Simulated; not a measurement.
# RuS2 (Laurite): from the listed structure to its properties

This session takes RuS2 (Laurite) and sets out to find the equilibrium cell.

Computed with an electronic-structure code (DFT PBE, scalar-relativistic, plane waves, PAW, unless a step's input says otherwise).

1 further run of the same task is left out (for a known fault of the program).

## Step 1: The system as given

It takes space group Pa-3 (No. 205, cubic). Conventional cell: a = 5.611 Å, b = 5.611 Å, c = 5.611 Å, α = 90.00°, β = 90.00°, γ = 90.00°. Around Ru (site symmetry -3) lie 6 S at 2.35 Å. S (site symmetry 3) is surrounded by 1 S at 2.17 Å and 3 Ru at 2.35 Å.

As a file:

```
Ru S
1.0
     5.61060    0.00000    0.00000
     0.00000    5.61060    0.00000
     0.00000    0.00000    5.61060
Ru S
4 8
Direct
  0.00000 0.00000 0.00000
  0.50000 0.00000 0.50000
  0.50000 0.50000 0.00000
  0.00000 0.50000 0.50000
  0.38831 0.38831 0.38831
  0.11169 0.61169 0.88831
  0.88831 0.11169 0.61169
  0.61169 0.88831 0.11169
  0.61169 0.61169 0.61169
  0.88831 0.38831 0.11169
  0.11169 0.88831 0.38831
  0.38831 0.11169 0.88831
```

The structure comes from the Crystallography Open Database.

## Step 2: A first look at the start

The input, input.yaml:

```yaml
crystal:
  lattice:
    - [5.6106, 0.0, 0.0]
    - [0.0, 5.6106, 0.0]
    - [0.0, 0.0, 5.6106]
  atoms:
    - { symbol: Ru, position: [0.0, 0.0, 0.0], spin: 1.0 }
    - { symbol: Ru, position: [0.5, 0.0, 0.5], spin: 1.0 }
    - { symbol: Ru, position: [0.5, 0.5, 0.0], spin: 1.0 }
    - { symbol: Ru, position: [0.0, 0.5, 0.5], spin: 1.0 }
    - { symbol: S, position: [0.38831, 0.38831, 0.38831] }
    - { symbol: S, position: [0.11169, 0.61169, 0.88831] }
    - { symbol: S, position: [0.88831, 0.11169, 0.61169] }
    - { symbol: S, position: [0.61169, 0.88831, 0.11169] }
    - { symbol: S, position: [0.61169, 0.61169, 0.61169] }
    - { symbol: S, position: [0.88831, 0.38831, 0.11169] }
    - { symbol: S, position: [0.11169, 0.88831, 0.38831] }
    - { symbol: S, position: [0.38831, 0.11169, 0.88831] }
basis:
  ecutwfc: 420
kpoints:
  mp_grid: { grid: [4, 4, 4] }
hamiltonian:
  xc: pbe
scf:
  occupations: { method: gaussian, width: 0.1 }
  lower_state_search: "off"
output:
  forces: true
  stress: true
  eigenvalues: true
  populations: true
magnetization:
  spin_polarized: true
```

On the command line:

```sh
dft run input.yaml --threads 8 --pin off --max-ram 22528MiB --backend cpu --events-out ev --progress --plain --runs-dir out
```

What it wrote, cut to the lines that bear on the results:

```text
[...]
SCF converged after 14 iterations
Magnetization: 0.0000 μB (56.0000 up, 56.0000 down)
Absolute magnetization: 0.0000 μB (∫|ρ↑−ρ↓|, with the PAW one-centre terms)
Spin contamination: 0.0000 ħ² per cell (⟨S²⟩ above its minimum at these occupations)
[...]
Free energy (F): -30737.950501 eV
[...]
E sigma→0 (E₀):  -30737.950501 eV
Fermi energy:    13.784120 eV
[...]
--- Forces (eV/Å), atoms counted from 1 ---
  atom   1  Ru     0.00000000    -0.00000000     0.00000000
  atom   2  Ru     0.00000000    -0.00000000    -0.00000000
  atom   3  Ru     0.00000000    -0.00000000     0.00000000
  atom   4  Ru     0.00000000    -0.00000000     0.00000000
[...]
--- Stress (GPa, compression-positive) ---
        3.722614      -0.000000       0.000000
       -0.000000       3.722614       0.000000
        0.000000       0.000000       3.722614
  P = ⅓ Tr σ = 3.7226 GPa (37.226 kbar)
--- Band table (eV; the first three rows and the last of 22) ---
[...]
--- Löwdin populations: 12 sites ---
  site symbol       q [e]    m [muB]
     0     Ru     15.9179    -0.0000
     1     Ru     15.9179    -0.0000
     2     Ru     15.9179    -0.0000
     3     Ru     15.9179    -0.0000
     4      S      5.9044     0.0000
     5      S      5.9044     0.0000
     6      S      5.9044     0.0000
     7      S      5.9044     0.0000
     8      S      5.9044     0.0000
     9      S      5.9044     0.0000
    10      S      5.9044     0.0000
    11      S      5.9044     0.0000
  spilling = 0.009757 (of n_electrons = 112.000000)
```

Wall time 19 s (8 threads of an x86-64 CPU, shared host); peak memory 0.93 GiB.

By site:

```csv
atom,Löwdin electrons
Ru1,15.92
Ru2,15.92
Ru3,15.92
Ru4,15.92
S5,5.90
S6,5.90
S7,5.90
S8,5.90
S9,5.90
S10,5.90
S11,5.90
S12,5.90
```

The Löwdin counts miss 1.09 of the 112 electrons, which the atomic orbitals do not span, so they are no charges.

From the probe: pressure 3.7 GPa, largest force 0.26 eV/Å, gap on this mesh 0.75 eV. By this gap the next run takes a mesh of 6×6×6 and a smearing of 0.02 eV.

(Continued in part 2 of 3.)
